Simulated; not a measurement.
# C₂H₇AlCl₂O: single points with varied inputs, part 2 of 2

Gaussian basis; the settings change from run to run.

## 7. r2SCAN0/def2-mTZVPP

This run has atoms shaken by 0.03 Å, D3(BJ) with three-body dispersion.

in.yaml reads:

```yaml
crystal:
  periodic: [false, false, false]
  atoms:
    - {symbol: C, position_ang: [0.343333, 0.436970, 1.876418]}
    - {symbol: O, position_ang: [0.763378, 0.529216, 0.616569]}
    - {symbol: Al, position_ang: [-0.227983, 0.474889, -1.006255]}
    - {symbol: C, position_ang: [-0.366094, -1.452508, -1.511675]}
    - {symbol: Cl, position_ang: [1.070972, 1.638073, -2.120333]}
    - {symbol: Cl, position_ang: [-2.043454, 1.416826, -0.421501]}
    - {symbol: H, position_ang: [1.130912, 0.362869, 2.651214]}
    - {symbol: H, position_ang: [-0.327853, -0.517018, 2.002134]}
    - {symbol: H, position_ang: [-0.345455, 1.366755, 2.139055]}
    - {symbol: H, position_ang: [1.425961, 1.321457, 0.487192]}
    - {symbol: H, position_ang: [-0.979894, -1.575344, -2.435078]}
    - {symbol: H, position_ang: [-0.908341, -2.022036, -0.664975]}
    - {symbol: H, position_ang: [0.613249, -1.896511, -1.628998]}
basis:
  gaussian: {orbitals: def2-mTZVPP}
hamiltonian: {xc: {name: r2SCAN0}, dispersion: d3bjatm}
output: {forces: true}
```

Command:

```console
dft run in.yaml --threads 4 --pin off --events-out ev --progress --plain --max-ram 11315MiB
```

What it wrote (excerpt; [...] marks lines left out):

```text
Functional definition: r2SCAN0
  name "r2SCAN0"
  cite "Bursch, Neugebauer, Ehlert & Grimme, J. Chem. Phys. 156, 134105 (2022) doi:10.1063/5.0086040"
  cite "Furness, Kaplan, Ning, Perdew & Sun, J. Phys. Chem. Lett. 11, 8208 (2020) doi:10.1021/acs.jpclett.0c02405"
  cite "Furness, Kaplan, Ning, Perdew & Sun, J. Phys. Chem. Lett. 11, 9248 (2020) doi:10.1021/acs.jpclett.0c03077"
  parent r2scan
[...]
1581 factors; integrals over basis functions are off by at most 1.2e-3 eV
[...]
mean field -35878.58357623 eV, -1318.5136270491 hartree, gradient 3.5e-5 eV, S^2 0.000000; 0 other end points of the search recorded, 0 dependent functions left out
[...]
reference -35878.58358565 eV, -1318.5136273951 hartree; 37, 37 occupied and 136, 136 virtual orbitals, 1581 factors
Total energy: -35878.70187761 eV, -1318.5179745445 hartree
[...]
Atom 3 at    -0.366094    -1.452508    -1.511675 Å, force    -1.480524     0.163719     1.211733 eV/Å
Atom 4 at     1.070972     1.638073    -2.120333 Å, force     0.741591     0.725744    -0.435809 eV/Å
Atom 5 at    -2.043454     1.416826    -0.421501 Å, force    -0.006472     0.094496     0.061239 eV/Å
Atom 6 at     1.130912     0.362869     2.651214 Å, force    -0.120809     0.060428    -0.822403 eV/Å
Atom 7 at    -0.327853    -0.517018     2.002134 Å, force     1.332099     1.901906    -0.438735 eV/Å
Atom 8 at    -0.345455     1.366755     2.139055 Å, force     1.355647    -2.003119    -0.361644 eV/Å
Atom 9 at     1.425961     1.321457     0.487192 Å, force    -1.770378    -2.272537     0.304085 eV/Å
Atom 10 at    -0.979894    -1.575344    -2.435078 Å, force     0.589716    -0.029013     0.689973 eV/Å
Atom 11 at    -0.908341    -2.022036    -0.664975 Å, force     0.796812     0.796295    -1.381871 eV/Å
Atom 12 at     0.613249    -1.896511    -1.628998 Å, force     0.140816    -0.190849    -0.219117 eV/Å
Dipole moment:     0.599714    -0.128140     0.970270 e Å
```

Run time: 2.1 s. Hardware: 4 threads of AMD EPYC 9R45, shared host; peak memory 0.52 GiB.

Largest force 6.612 eV/Å, dipole 5.51 D.

## 8. PBEsol/6-31++G**

This run has unrestricted orbitals, density fitting with def2-universal-jkfit, D3(BJ) with three-body dispersion.

in.yaml reads:

```yaml
crystal:
  periodic: [false, false, false]
  atoms:
    - {symbol: C, position_ang: [0.281189, 0.455364, 1.925638]}
    - {symbol: O, position_ang: [0.810423, 0.539481, 0.591595]}
    - {symbol: Al, position_ang: [-0.262388, 0.411095, -1.028196]}
    - {symbol: C, position_ang: [-0.397451, -1.470576, -1.468900]}
    - {symbol: Cl, position_ang: [1.068091, 1.665284, -2.139953]}
    - {symbol: Cl, position_ang: [-2.042306, 1.400063, -0.393012]}
    - {symbol: H, position_ang: [1.107598, 0.358532, 2.628760]}
    - {symbol: H, position_ang: [-0.336708, -0.438776, 1.958384]}
    - {symbol: H, position_ang: [-0.331017, 1.329050, 2.146706]}
    - {symbol: H, position_ang: [1.418066, 1.284025, 0.491369]}
    - {symbol: H, position_ang: [-0.979882, -1.612062, -2.383823]}
    - {symbol: H, position_ang: [-0.901561, -2.037718, -0.680485]}
    - {symbol: H, position_ang: [0.586345, -1.918362, -1.633384]}
basis:
  gaussian: {orbitals: "6-31++G**", fitting: {mean_field: def2-universal-jkfit}}
magnetization: {spin_polarized: true, initial_magnetization: 0}
hamiltonian: {xc: {name: PBEsol}, dispersion: d3bjatm}
```

Same command.

What it wrote:

```text
Functional definition: PBEsol
  name "PBEsol"
  cite "Perdew et al., Phys. Rev. Lett. 100, 136406 (2008) doi:10.1103/PhysRevLett.100.136406"
  cite "Perdew, Burke & Ernzerhof, Phys. Rev. Lett. 77, 3865 (1996) doi:10.1103/PhysRevLett.77.3865"
  parent pbesol
  exchange = pbesol_x
  correlation = pbesol_c
737 factors; integrals over basis functions are off by at most 2.1e-1 eV
mean field evaluation 1: about -35777.9524 eV, gradient 6.1e1 eV
mean field evaluation 2: about -35747.8724 eV, gradient 9.2e1 eV
mean field evaluation 4: about -35794.6485 eV, gradient 9.4e0 eV
mean field evaluation 8: about -35795.0077 eV, gradient 1.7e-1 eV
mean field evaluation 16: about -35795.0078 eV, gradient 1.8e-5 eV
mean field -35795.00780301 eV, -1315.4422740329 hartree, gradient 1.8e-5 eV, S^2 0.000000; 0 other end points of the search recorded, 0 dependent functions left out
reference -35795.00789776 eV, -1315.4422775148 hartree; 37, 37 occupied and 131, 131 virtual orbitals, 737 factors
Total energy: -35795.15835124 eV, -1315.4478065784 hartree
```

Run time: 1.1 s. Hardware: 4 threads of AMD EPYC 9R45, shared host; peak memory 0.29 GiB.

⟨S²⟩ 0.000.

## 9. SPW92/6-31++G**

This run has atoms shaken by 0.08 Å, high accuracy, the search for lower states set to full.

in.yaml reads:

```yaml
crystal:
  periodic: [false, false, false]
  atoms:
    - {symbol: C, position_ang: [0.344633, 0.575324, 1.931265]}
    - {symbol: O, position_ang: [0.709734, 0.456448, 0.623886]}
    - {symbol: Al, position_ang: [-0.190208, 0.564139, -1.045272]}
    - {symbol: C, position_ang: [-0.369699, -1.385828, -1.673282]}
    - {symbol: Cl, position_ang: [1.088869, 1.677806, -2.095788]}
    - {symbol: Cl, position_ang: [-1.951245, 1.231482, -0.297690]}
    - {symbol: H, position_ang: [1.150655, 0.242318, 2.659527]}
    - {symbol: H, position_ang: [-0.285228, -0.547132, 1.856086]}
    - {symbol: H, position_ang: [-0.292809, 1.222093, 2.014272]}
    - {symbol: H, position_ang: [1.422029, 1.307471, 0.478361]}
    - {symbol: H, position_ang: [-1.133178, -1.671197, -2.461110]}
    - {symbol: H, position_ang: [-0.905234, -1.930157, -0.823330]}
    - {symbol: H, position_ang: [0.609176, -1.822775, -1.400865]}
basis:
  gaussian: {orbitals: "6-31++G**"}
hamiltonian: {xc: {name: SPW92}}
accuracy: high
scf: {lower_state_search: full}
```

Same command.

What it wrote:

```text
Functional definition: SPW92
  name "SPW92"
  cite "Dirac, Proc. Camb. Phil. Soc. 26, 376 (1930) doi:10.1017/S0305004100016108"
  cite "Slater, Phys. Rev. 81, 385 (1951) doi:10.1103/PhysRev.81.385"
  cite "Perdew & Wang, Phys. Rev. B 45, 13244 (1992) doi:10.1103/PhysRevB.45.13244"
  exchange = slater_x
  correlation = pw_c
3585 factors; integrals over basis functions are off by at most 3.8e-9 eV
mean field evaluation 1: about -35712.8123 eV, gradient 9.2e1 eV
mean field evaluation 2: about -35712.8008 eV, gradient 9.2e1 eV
mean field evaluation 4: about -35730.5072 eV, gradient 3.0e1 eV
mean field evaluation 8: about -35732.7677 eV, gradient 5.5e-1 eV
mean field evaluation 16: about -35732.7667 eV, gradient 4.3e-4 eV
mean field -35732.76668923 eV, -1313.1549552902 hartree, gradient 1.2e-8 eV, S^2 0.000000; 0 other end points of the search recorded, 0 dependent functions left out
reference -35732.76669711 eV, -1313.1549555796 hartree; 37, 37 occupied and 131, 131 virtual orbitals, 3585 factors
Total energy: -35732.76669711 eV, -1313.1549555796 hartree
```

Run time: 2.3 s. Hardware: 4 threads of AMD EPYC 9R45, shared host; peak memory 0.78 GiB.

## 10. RPBE/6-31G*

This run has multiplicity 3, D3(BJ) with three-body dispersion.

in.yaml reads:

```yaml
crystal:
  periodic: [false, false, false]
  atoms:
    - {symbol: C, position_ang: [0.281189, 0.455364, 1.925638]}
    - {symbol: O, position_ang: [0.810423, 0.539481, 0.591595]}
    - {symbol: Al, position_ang: [-0.262388, 0.411095, -1.028196]}
    - {symbol: C, position_ang: [-0.397451, -1.470576, -1.468900]}
    - {symbol: Cl, position_ang: [1.068091, 1.665284, -2.139953]}
    - {symbol: Cl, position_ang: [-2.042306, 1.400063, -0.393012]}
    - {symbol: H, position_ang: [1.107598, 0.358532, 2.628760]}
    - {symbol: H, position_ang: [-0.336708, -0.438776, 1.958384]}
    - {symbol: H, position_ang: [-0.331017, 1.329050, 2.146706]}
    - {symbol: H, position_ang: [1.418066, 1.284025, 0.491369]}
    - {symbol: H, position_ang: [-0.979882, -1.612062, -2.383823]}
    - {symbol: H, position_ang: [-0.901561, -2.037718, -0.680485]}
    - {symbol: H, position_ang: [0.586345, -1.918362, -1.633384]}
basis:
  gaussian: {orbitals: "6-31G*"}
magnetization: {spin_polarized: true, initial_magnetization: 2}
hamiltonian: {xc: {name: RPBE}, dispersion: d3bjatm}
output: {forces: true}
```

Launched as before.

What it wrote (excerpt; [...] marks lines left out):

```text
Functional definition: RPBE
  name "RPBE"
  cite "Hammer, Hansen & Nørskov, Phys. Rev. B 59, 7413 (1999) doi:10.1103/PhysRevB.59.7413"
  cite "Perdew, Burke & Ernzerhof, Phys. Rev. Lett. 77, 3865 (1996) doi:10.1103/PhysRevLett.77.3865"
[...]
1443 factors; their error is unknown
[...]
mean field -35870.78551372 eV, -1318.2270535374 hartree, gradient 7.1e-6 eV, S^2 2.002575; 10 other end points of the search recorded, 0 dependent functions left out
[...]
reference -35870.78556241 eV, -1318.2270553268 hartree; 38, 36 occupied and 78, 80 virtual orbitals, 1443 factors
Total energy: -35872.54797461 eV, -1318.2918227807 hartree
Atom 0 at     0.281189     0.455364     1.925638 Å, force    -0.463185    -0.040335     1.126602 eV/Å
Atom 1 at     0.810423     0.539481     0.591595 Å, force    -0.639960    -1.784654    -0.874075 eV/Å
[...]
Atom 3 at    -0.397451    -1.470576    -1.468900 Å, force    -0.296281    -3.632184    -0.836146 eV/Å
Atom 4 at     1.068091     1.665284    -2.139953 Å, force     1.105139     0.616977    -0.834538 eV/Å
Atom 5 at    -2.042306     1.400063    -0.393012 Å, force    -1.394600     0.410959     0.632766 eV/Å
Atom 6 at     1.107598     0.358532     2.628760 Å, force     0.348574     0.009775     0.183461 eV/Å
Atom 7 at    -0.336708    -0.438776     1.958384 Å, force    -0.226846    -0.346708    -0.075240 eV/Å
Atom 8 at    -0.331017     1.329050     2.146706 Å, force    -0.191098     0.345464     0.081578 eV/Å
Atom 9 at     1.418066     1.284025     0.491369 Å, force     1.380162     1.620540    -0.063133 eV/Å
Atom 10 at    -0.979882    -1.612062    -2.383823 Å, force    -0.298414     0.703665    -0.420833 eV/Å
Atom 11 at    -0.901561    -2.037718    -0.680485 Å, force    -0.323086     0.232909     0.914757 eV/Å
Atom 12 at     0.586345    -1.918362    -1.633384 Å, force     0.855959     0.398359     0.070414 eV/Å
Dipole moment:     0.273582    -0.504197     0.742274 e Å
```

Run time: 4.3 s. Hardware: 4 threads of AMD EPYC 9R45, shared host; peak memory 0.36 GiB.

Largest force 3.739 eV/Å, dipole 4.51 D, ⟨S²⟩ 2.003.

## 11. All runs side by side

```csv
level,charge,multiplicity,geometry,functions,energy (eV),time
SVWN5/def2-TZVPP,1,2,"relaxed, point charge",317,-35733.409,7 s
B97/def2-SVP,1,2,shaken,131,-35850.593,7 s
rPW86-PBE/cc-pVDZ,0,3,relaxed,131,-35912.317,7.5 s
rPW86-PBE/def2-SVP,0,1,relaxed,131,-35986.475,1.4 s
wB97/6-31G,1,2,relaxed,80,-35866.464,4.1 s
r2SCAN0/def2-mTZVPP,0,1,shaken,173,-35878.702,2.1 s
PBEsol/6-31++G**,0,1,relaxed,168,-35795.158,1.1 s
SPW92/6-31++G**,0,1,shaken,168,-35732.767,2.3 s
RPBE/6-31G*,0,3,relaxed,116,-35872.548,4.3 s
```

## 12. Results

This closing draws on all 2 parts.

| quantity | value |
| --- | --- |
| runs | 9 |
| quickest | PBEsol/6-31++G**, 1.1 s |
| slowest | rPW86-PBE/cc-pVDZ, 7.5 s |
| spread of total energies, same state and geometry | 191.3 eV |

**Reading.** Run time spans a factor of 7, from PBEsol/6-31++G** to rPW86-PBE/cc-pVDZ. The jobs differ in tasks and options as well as level. The totals spread over 191 eV; they can't be compared across methods or bases. Some of these runs are scalar-relativistic and others not, which shifts the totals of all-electron atoms past neon by eV; core potentials, where a basis has them, take the core out of the total altogether.
